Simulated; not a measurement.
**CH9BSSi2: single points with varied inputs**

Aim: run CH9BSSi2 under a spread of inputs, and see what each costs and gives.

The runs use an electronic-structure code, Gaussian basis; the settings change from run to run.

## Step 1: The geometry

The structure was relaxed beforehand with PBE0-D4 in a triple-zeta def2 set.

14 atoms, charge 0, spin multiplicity 1.

Atoms are counted from 1 here; the program's logs count them from 0.

Bond lengths: B1–C2 1.553 Å, B1–H6 1.195 Å, B1–H7 1.197 Å, C2–S3 1.818 Å, C2–H8 1.100 Å, C2–H9 1.098 Å, S3–Si4 2.133 Å, Si4–Si5 2.342 Å, Si4–H10 1.492 Å, Si4–H11 1.487 Å, Si5–H12 1.490 Å, Si5–H13 1.487 Å, Si5–H14 1.489 Å. Angles: C2–B1–H6 122.6°, C2–B1–H7 117.7°, H6–B1–H7 119.7°, B1–C2–S3 114.6°, B1–C2–H8 106.4°, B1–C2–H9 109.1°, S3–C2–H8 110.7°, S3–C2–H9 110.6°, H8–C2–H9 104.8°, C2–S3–Si4 100.1°, S3–Si4–Si5 111.2°, S3–Si4–H10 110.3°, S3–Si4–H11 105.9°, Si5–Si4–H10 109.9°, Si5–Si4–H11 110.4°, H10–Si4–H11 109.1°, Si4–Si5–H12 110.1°, Si4–Si5–H13 109.8° and more.

## Step 2: B97M-V/x2c-TZVPPall

Set apart from the defaults: atoms shaken by 0.03 Å, the search for lower states set to off.

in.yaml

```yaml
crystal:
  periodic: [false, false, false]
  atoms:
    - {symbol: B, position_ang: [-1.684837, 2.132371, 1.179084]}
    - {symbol: C, position_ang: [-1.082316, 0.919235, 0.528344]}
    - {symbol: S, position_ang: [-0.265972, -0.326822, 1.588102]}
    - {symbol: Si, position_ang: [0.336005, -1.749625, 0.146837]}
    - {symbol: Si, position_ang: [1.896734, -0.894053, -1.298053]}
    - {symbol: H, position_ang: [-1.488668, 2.296414, 2.370520]}
    - {symbol: H, position_ang: [-2.250402, 2.914808, 0.519794]}
    - {symbol: H, position_ang: [-0.425031, 1.235249, -0.252667]}
    - {symbol: H, position_ang: [-1.898515, 0.401714, -0.058537]}
    - {symbol: H, position_ang: [-0.825928, -2.299942, -0.620915]}
    - {symbol: H, position_ang: [0.919882, -2.846295, 0.937242]}
    - {symbol: H, position_ang: [1.439962, 0.388198, -1.927873]}
    - {symbol: H, position_ang: [3.209069, -0.588888, -0.610097]}
    - {symbol: H, position_ang: [2.303058, -1.830097, -2.450059]}
basis:
  gaussian: {orbitals: x2c-TZVPPall}
hamiltonian: {xc: {name: B97M-V}}
scf: {lower_state_search: off}
output: {forces: true}
```

Run with:

```console
> dft run in.yaml --threads 4 --pin off --events-out ev --progress --plain --max-ram 10444MiB
```

Log:

```text
Functional definition: B97M-V
  name "B97M-V"
  cite "Mardirossian & Head-Gordon, J. Chem. Phys. 142, 074111 (2015) doi:10.1063/1.4907719"
  cite "Becke, J. Chem. Phys. 107, 8554 (1997) doi:10.1063/1.475007"
  cite "Vydrov & Van Voorhis, J. Chem. Phys. 133, 244103 (2010) doi:10.1063/1.3521275"
  # Of w^i u^j: cxij and so on, Table III.
  parameter cx00 = 1.000
  parameter cx01 = 1.308
  parameter cx02 = 1.901
  parameter cx10 = 0.416
  parameter cx11 = 3.070
  parameter css00 = 1.000
  parameter css02 = -1.855
  parameter css10 = -5.668
  parameter css32 = -20.497
  parameter css42 = -20.364
  parameter cos00 = 1.000
  parameter cos01 = 1.573
  parameter cos03 = -6.298
  parameter cos10 = 2.535
  parameter cos32 = -6.427
  parameter b = 6.0
  parameter c = 0.01
  gx(w, u) = cx00 + cx01*u + cx02*u^2 + (cx10 + cx11*u)*w
  gss(w, u) = css00 + css02*u^2 + css10*w + (css32*w^3 + css42*w^4)*u^2
  gos(w, u) = cos00 + cos01*u + cos03*u^3 + cos10*w + cos32*w^3*u^2
  exchange = spin_sum(e_x_unif_s*gx(b97_w, b97_u_x))
  correlation = spin_sum(e_c_pw_mod_same_spin*gss(b97_w, b97_u_same))
      + integral(e_c_pw_mod_opposite_spin*gos(b97_w_opposite, b97_u_opposite)) + vv10(b, c)
these checks for a lower state are left out or cut short: stability, starts, cluster_reference, orbital_swaps, neighbouring_geometries, increment
1777 factors; their error is unknown
mean field evaluation 1: about -28502.0367 eV, gradient 4.8e1 eV
mean field evaluation 2: about -28495.8459 eV, gradient 6.6e1 eV
mean field evaluation 4: about -28508.0940 eV, gradient 3.6e0 eV
mean field evaluation 8: about -28508.1376 eV, gradient 1.1e-1 eV
mean field evaluation 16: about -28508.0875 eV, gradient 2.0e-3 eV
mean field -28508.08747128 eV, -1047.6528910939 hartree, gradient 4.4e-6 eV, S^2 0.000000; 0 other end points of the search recorded, 0 dependent functions left out
the calculation of the forces begins
reference -28508.08755605 eV, -1047.6528942091 hartree; 32, 32 occupied and 282, 282 virtual orbitals, 1777 factors
Total energy: -28508.08755605 eV, -1047.6528942091 hartree
Relativity: scalar
Atom 0 at    -1.684837     2.132371     1.179084 Å, force     0.449947     0.383563     1.570646 eV/Å
Atom 1 at    -1.082316     0.919235     0.528344 Å, force    -0.996286    -1.900124    -0.886862 eV/Å
Atom 2 at    -0.265972    -0.326822     1.588102 Å, force    -0.090209     0.375139     0.176711 eV/Å
Atom 3 at     0.336005    -1.749625     0.146837 Å, force    -0.415844    -0.306877     0.070962 eV/Å
Atom 4 at     1.896734    -0.894053    -1.298053 Å, force     1.209597     0.063425    -0.941229 eV/Å
Atom 5 at    -1.488668     2.296414     2.370520 Å, force    -0.358242     0.152504    -0.521572 eV/Å
Atom 6 at    -2.250402     2.914808     0.519794 Å, force    -0.315779     0.328744    -0.221396 eV/Å
Atom 7 at    -0.425031     1.235249    -0.252667 Å, force     0.603691     0.318147    -0.560249 eV/Å
Atom 8 at    -1.898515     0.401714    -0.058537 Å, force     0.644182     0.483093     0.537590 eV/Å
Atom 9 at    -0.825928    -2.299942    -0.620915 Å, force     0.072221     0.107526     0.046815 eV/Å
Atom 10 at     0.919882    -2.846295     0.937242 Å, force     0.104727    -0.145632     0.066752 eV/Å
Atom 11 at     1.439962     0.388198    -1.927873 Å, force    -0.033345    -0.184354     0.118311 eV/Å
Atom 12 at     3.209069    -0.588888    -0.610097 Å, force    -0.473184    -0.056854    -0.028903 eV/Å
Atom 13 at     2.303058    -1.830097    -2.450059 Å, force    -0.401476     0.381698     0.572424 eV/Å
Dipole moment:    -0.173381     0.068774    -0.212619 e Å
Checks for a lower state left out: stability, starts, cluster_reference, orbital_swaps, neighbouring_geometries, increment
```

Wall time 11 s (4 threads of Arm Neoverse V1, shared host); peak memory 0.58 GiB.

Largest force 2.322 eV/Å, dipole 1.36 D.

## Step 3: r2SCAN50/def2-TZVPD

This run has density fitting with cc-pVTZ-jkfit, D4 dispersion.

in.yaml

```yaml
crystal:
  periodic: [false, false, false]
  atoms:
    - {symbol: B, position_ang: [-1.667749, 2.149589, 1.216117]}
    - {symbol: C, position_ang: [-1.105477, 0.897358, 0.490515]}
    - {symbol: S, position_ang: [-0.281077, -0.302059, 1.579327]}
    - {symbol: Si, position_ang: [0.330158, -1.754128, 0.141091]}
    - {symbol: Si, position_ang: [1.925713, -0.870811, -1.328515]}
    - {symbol: H, position_ang: [-1.499134, 2.348229, 2.381951]}
    - {symbol: H, position_ang: [-2.278041, 2.944339, 0.561164]}
    - {symbol: H, position_ang: [-0.410558, 1.268601, -0.277091]}
    - {symbol: H, position_ang: [-1.915002, 0.415896, -0.072882]}
    - {symbol: H, position_ang: [-0.848945, -2.248025, -0.627586]}
    - {symbol: H, position_ang: [0.909856, -2.880648, 0.919083]}
    - {symbol: H, position_ang: [1.416583, 0.389105, -1.938619]}
    - {symbol: H, position_ang: [3.176813, -0.561581, -0.587159]}
    - {symbol: H, position_ang: [2.234060, -1.825063, -2.428791]}
basis:
  gaussian: {orbitals: def2-TZVPD, fitting: {mean_field: cc-pVTZ-jkfit}}
hamiltonian: {xc: {name: r2SCAN50}, dispersion: d4}
```

The command is unchanged.

Log:

```text
Functional definition: r2SCAN50
  name "r2SCAN50"
  cite "Bursch, Neugebauer, Ehlert & Grimme, J. Chem. Phys. 156, 134105 (2022) doi:10.1063/5.0086040"
  cite "Furness, Kaplan, Ning, Perdew & Sun, J. Phys. Chem. Lett. 11, 8208 (2020) doi:10.1021/acs.jpclett.0c02405"
  cite "Furness, Kaplan, Ning, Perdew & Sun, J. Phys. Chem. Lett. 11, 9248 (2020) doi:10.1021/acs.jpclett.0c03077"
  parent r2scan
  parameter a = 0.5
  parameter k0 = 0.174
  parameter k1 = 0.065
  parameter a1 = 4.9479
  exchange = (1 - a)*r2scan_x(k0 = k0, k1 = k1, a1 = a1) + a*exact_x
  correlation = r2scan_c
791 factors; integrals over basis functions are off by at most 3.1e-1 eV
mean field evaluation 1: about -28445.3170 eV, gradient 3.1e1 eV
mean field evaluation 2: about -28446.0561 eV, gradient 2.6e1 eV
mean field evaluation 4: about -28447.7753 eV, gradient 9.4e-1 eV
mean field evaluation 8: about -28447.7781 eV, gradient 1.5e-2 eV
mean field -28447.77812573 eV, -1045.4365635241 hartree, gradient 1.6e-5 eV, S^2 0.000000; 0 other end points of the search recorded, 0 dependent functions left out
reference -28447.77814004 eV, -1045.4365640500 hartree; 32, 32 occupied and 255, 255 virtual orbitals, 791 factors
Total energy: -28447.90028759 eV, -1045.4410528895 hartree
```

Wall time 7 s (4 threads of Arm Neoverse V1, shared host); peak memory 0.63 GiB.

## Step 4: wB97X-V/aug-cc-pVDZ

in.yaml: that of step 3 with these lines changed.

```diff
@@ -18,3 +18,3 @@
 basis:
-  gaussian: {orbitals: def2-TZVPD, fitting: {mean_field: cc-pVTZ-jkfit}}
-hamiltonian: {xc: {name: r2SCAN50}, dispersion: d4}
+  gaussian: {orbitals: aug-cc-pVDZ}
+hamiltonian: {xc: {name: wB97X-V}}
```

Launched as before.

Log:

```text
Functional definition: wB97X-V
  name "wB97X-V"
  cite "Mardirossian & Head-Gordon, Phys. Chem. Chem. Phys. 16, 9904 (2014) doi:10.1039/C3CP54374A"
  cite "Becke, J. Chem. Phys. 107, 8554 (1997) doi:10.1063/1.475007"
  cite "Vydrov & Van Voorhis, J. Chem. Phys. 133, 244103 (2010) doi:10.1063/1.3521275"
  parameter omega = 0.3/bohr
  parameter cx = 0.167
  parameter cx1 = 0.603
  parameter cx2 = 1.194
  parameter css0 = 0.556
  parameter css1 = -0.257
  parameter cos0 = 1.219
  parameter cos1 = -1.850
  parameter b = 6.0
  parameter c = 0.01
  exchange = spin_sum(e_x_unif_sr(omega)*poly(b97_u_x, 1 - cx, cx1, cx2)) + cx*exact_x_sr(omega) + exact_x_lr(omega)
  correlation = spin_sum(e_c_pw_same_spin*poly(b97_u_same, css0, css1))
      + integral(e_c_pw_opposite_spin*poly(b97_u_opposite, cos0, cos1)) + vv10(b, c)
2024 factors; their error is unknown
898 factors; integrals over basis functions are off by at most 6.3e-6 eV
mean field evaluation 1: about -28443.3531 eV, gradient 3.0e1 eV
mean field evaluation 2: about -28444.6803 eV, gradient 2.2e1 eV
mean field evaluation 4: about -28445.8976 eV, gradient 7.0e-1 eV
mean field evaluation 8: about -28445.9911 eV, gradient 1.7e-1 eV
mean field evaluation 16: about -28445.9912 eV, gradient 3.4e-5 eV
mean field -28445.99118818 eV, -1045.3708947801 hartree, gradient 3.4e-5 eV, S^2 0.000000; 0 other end points of the search recorded, 0 dependent functions left out
reference -28445.99118323 eV, -1045.3708945984 hartree; 32, 32 occupied and 176, 176 virtual orbitals, 2024 factors
Total energy: -28445.99118323 eV, -1045.3708945984 hartree
```

It took 12 s on 4 threads of Arm Neoverse V1, shared host; peak memory 0.83 GiB.

## Step 5: PBEsol/cc-pVTZ-DK

This run has atoms shaken by 0.15 Å, a grid of angular degree 11, D3(BJ) with three-body dispersion.

in.yaml

```yaml
crystal:
  periodic: [false, false, false]
  atoms:
    - {symbol: B, position_ang: [-1.397393, 2.064668, 1.202406]}
    - {symbol: C, position_ang: [-1.263214, 0.778564, 0.478871]}
    - {symbol: S, position_ang: [-0.243777, -0.153367, 1.653219]}
    - {symbol: Si, position_ang: [0.223508, -1.649515, 0.216890]}
    - {symbol: Si, position_ang: [2.079507, -0.879576, -1.439984]}
    - {symbol: H, position_ang: [-1.508331, 2.454775, 2.257576]}
    - {symbol: H, position_ang: [-2.566330, 2.952853, 0.399063]}
    - {symbol: H, position_ang: [-0.640788, 1.201961, -0.222317]}
    - {symbol: H, position_ang: [-2.063113, 0.614404, 0.246872]}
    - {symbol: H, position_ang: [-0.791276, -2.453029, -0.509636]}
    - {symbol: H, position_ang: [0.826765, -3.003925, 0.965800]}
    - {symbol: H, position_ang: [1.640993, 0.582446, -1.913329]}
    - {symbol: H, position_ang: [3.082731, -0.752298, -0.489146]}
    - {symbol: H, position_ang: [2.232155, -1.820859, -2.501960]}
basis:
  gaussian: {orbitals: cc-pVTZ-DK, final_grid: {core_spheres: 5, valence_spheres: 4, degree: 11}}
hamiltonian: {xc: {name: PBEsol}, dispersion: d3bjatm}
output: {forces: true}
```

The command is unchanged.

Log:

```text
Functional definition: PBEsol
  name "PBEsol"
  cite "Perdew et al., Phys. Rev. Lett. 100, 136406 (2008) doi:10.1103/PhysRevLett.100.136406"
  cite "Perdew, Burke & Ernzerhof, Phys. Rev. Lett. 77, 3865 (1996) doi:10.1103/PhysRevLett.77.3865"
  parent pbesol
  exchange = pbesol_x
  correlation = pbesol_c
1726 factors; their error is unknown
mean field evaluation 1: about -28427.5022 eV, gradient 6.8e1 eV
mean field evaluation 2: about -28405.9317 eV, gradient 1.0e2 eV
mean field evaluation 4: about -28438.1525 eV, gradient 7.7e0 eV
mean field evaluation 8: about -28438.3462 eV, gradient 1.3e0 eV
mean field evaluation 16: about -28438.2709 eV, gradient 2.8e-3 eV
mean field -28438.27092693 eV, -1045.0871804125 hartree, gradient 5.3e-5 eV, S^2 0.000000; 0 other end points of the search recorded, 0 dependent functions left out
the calculation of the forces begins
reference -28438.27097862 eV, -1045.0871823118 hartree; 32, 32 occupied and 256, 256 virtual orbitals, 1726 factors
Total energy: -28438.44894994 eV, -1045.0937226372 hartree
Relativity: scalar
Atom 0 at    -1.397393     2.064668     1.202406 Å, force    -5.121289     2.657832    -2.305365 eV/Å
Atom 1 at    -1.263214     0.778564     0.478871 Å, force    15.831250     3.815089     7.344297 eV/Å
Atom 2 at    -0.243777    -0.153367     1.653219 Å, force    -0.371068    -1.254319    -0.098209 eV/Å
Atom 3 at     0.223508    -1.649515     0.216890 Å, force     2.686600    -2.153747    -0.427143 eV/Å
Atom 4 at     2.079507    -0.879576    -1.439984 Å, force    -3.811713     1.604276     0.657931 eV/Å
Atom 5 at    -1.508331     2.454775     2.257576 Å, force     1.032580     0.604930     1.920376 eV/Å
Atom 6 at    -2.566330     2.952853     0.399063 Å, force     2.513377    -1.345072     1.204083 eV/Å
Atom 7 at    -0.640788     1.201961    -0.222317 Å, force     1.616661     0.508107    -2.974807 eV/Å
Atom 8 at    -2.063113     0.614404     0.246872 Å, force   -16.039108    -4.586766    -5.129794 eV/Å
Atom 9 at    -0.791276    -2.453029    -0.509636 Å, force    -0.838993     0.425457    -0.125190 eV/Å
Atom 10 at     0.826765    -3.003925     0.965800 Å, force    -0.295590     1.605946    -0.476816 eV/Å
Atom 11 at     1.640993     0.582446    -1.913329 Å, force     0.485398    -1.211255     0.158131 eV/Å
Atom 12 at     3.082731    -0.752298    -0.489146 Å, force     1.993193     0.132849     1.253060 eV/Å
Atom 13 at     2.232155    -1.820859    -2.501960 Å, force     0.318701    -0.803329    -1.000555 eV/Å
Dipole moment:     0.149581     0.040254    -0.201400 e Å
```

It took 2.6 s on 4 threads of Arm Neoverse V1, shared host; peak memory 0.44 GiB.

Largest force 17.864 eV/Å, dipole 1.22 D.

## Step 6: PBE-QIDH/ANO-RCC-VTZP

Set apart from the defaults: coordinates scaled by 0.92.

in.yaml

```yaml
crystal:
  periodic: [false, false, false]
  atoms:
    - {symbol: B, position_ang: [-1.534329, 1.977622, 1.118827]}
    - {symbol: C, position_ang: [-1.017039, 0.825570, 0.451274]}
    - {symbol: S, position_ang: [-0.258591, -0.277895, 1.452981]}
    - {symbol: Si, position_ang: [0.303746, -1.613798, 0.129804]}
    - {symbol: Si, position_ang: [1.771656, -0.801146, -1.222234]}
    - {symbol: H, position_ang: [-1.379203, 2.160371, 2.191395]}
    - {symbol: H, position_ang: [-2.095797, 2.708792, 0.516271]}
    - {symbol: H, position_ang: [-0.377713, 1.167113, -0.254924]}
    - {symbol: H, position_ang: [-1.761801, 0.382625, -0.067051]}
    - {symbol: H, position_ang: [-0.781029, -2.068183, -0.577379]}
    - {symbol: H, position_ang: [0.837068, -2.650196, 0.845556]}
    - {symbol: H, position_ang: [1.303256, 0.357976, -1.783529]}
    - {symbol: H, position_ang: [2.922668, -0.516655, -0.540186]}
    - {symbol: H, position_ang: [2.055335, -1.679058, -2.234488]}
basis:
  gaussian: {orbitals: ANO-RCC-VTZP}
hamiltonian: {xc: {name: PBE-QIDH}}
output: {forces: true}
```

The command is unchanged.

Log:

```text
Functional definition: PBE-QIDH
  name "PBE-QIDH"
  cite "Brémond, Sancho-García, Pérez-Jiménez & Adamo, J. Chem. Phys. 141, 031101 (2014) doi:10.1063/1.4890314"
  cite "Perdew, Burke & Ernzerhof, Phys. Rev. Lett. 77, 3865 (1996) doi:10.1103/PhysRevLett.77.3865"
  parameter a = 3^(-1/3)
  parameter c = 1/3
  exchange = (1 - a)*pbe_x + a*exact_x
  correlation = (1 - c)*pbe_c + c*(mp2_os + mp2_ss)
1663 factors; integrals over basis functions are off by at most 1.0e-3 eV
mean field evaluation 1: about -28482.8849 eV, gradient 3.2e1 eV
mean field evaluation 2: about -28483.0400 eV, gradient 3.2e1 eV
mean field evaluation 4: about -28485.6709 eV, gradient 3.7e0 eV
mean field evaluation 8: about -28485.7136 eV, gradient 5.1e-2 eV
mean field evaluation 16: about -28485.7136 eV, gradient 2.0e-5 eV
mean field -28485.71357686 eV, -1046.8306656395 hartree, gradient 4.9e-6 eV, S^2 0.000000; 0 other end points of the search recorded, 0 dependent functions left out
17 core orbitals not correlated: weight in the atoms' cores, before any rotation towards them, 1.000 or more for the frozen orbitals, at most 0.000 for the correlated occupied ones
reference -28485.71359607 eV, -1046.8306663456 hartree; 15, 15 occupied and 256, 256 virtual orbitals, 1663 factors
second order -21.97217220 eV of doubles, -0.00000000 eV of singles
the calculation of the forces begins
Total energy: -28493.03765348 eV, -1047.0998204906 hartree
Relativity: scalar
Atom 0 at    -1.534329     1.977622     1.118827 Å, force    -0.742806     1.492779     0.619920 eV/Å
Atom 1 at    -1.017039     0.825570     0.451274 Å, force     0.321704    -0.724870     0.171213 eV/Å
Atom 2 at    -0.258591    -0.277895     1.452981 Å, force     0.777515    -0.165708     5.132214 eV/Å
Atom 3 at     0.303746    -1.613798     0.129804 Å, force     0.280246    -1.005964    -0.707746 eV/Å
Atom 4 at     1.771656    -0.801146    -1.222234 Å, force     0.136800    -0.076088    -0.177022 eV/Å
Atom 5 at    -1.379203     2.160371     2.191395 Å, force     0.371380     0.518665     2.731226 eV/Å
Atom 6 at    -2.095797     2.708792     0.516271 Å, force    -1.436839     1.905881    -1.442470 eV/Å
Atom 7 at    -0.377713     1.167113    -0.254924 Å, force     2.049326     1.338984    -2.548843 eV/Å
Atom 8 at    -1.761801     0.382625    -0.067051 Å, force    -2.669835    -1.382061    -1.948404 eV/Å
Atom 9 at    -0.781029    -2.068183    -0.577379 Å, force    -2.143617    -0.929862    -1.416103 eV/Å
Atom 10 at     0.837068    -2.650196     0.845556 Å, force     1.087283    -2.130134     1.369677 eV/Å
Atom 11 at     1.303256     0.357976    -1.783529 Å, force    -0.908389     2.298065    -1.118893 eV/Å
Atom 12 at     2.922668    -0.516655    -0.540186 Å, force     2.296287     0.575934     1.362413 eV/Å
Atom 13 at     2.055335    -1.679058    -2.234488 Å, force     0.580945    -1.715621    -2.027184 eV/Å
Dipole moment:    -0.106239     0.079429    -0.262400 e Å
```

Run time: 46 s. Hardware: 4 threads of Arm Neoverse V1, shared host; peak memory 1.4 GiB.

Largest force 5.193 eV/Å, dipole 1.41 D.

[end of part 1 of 2]
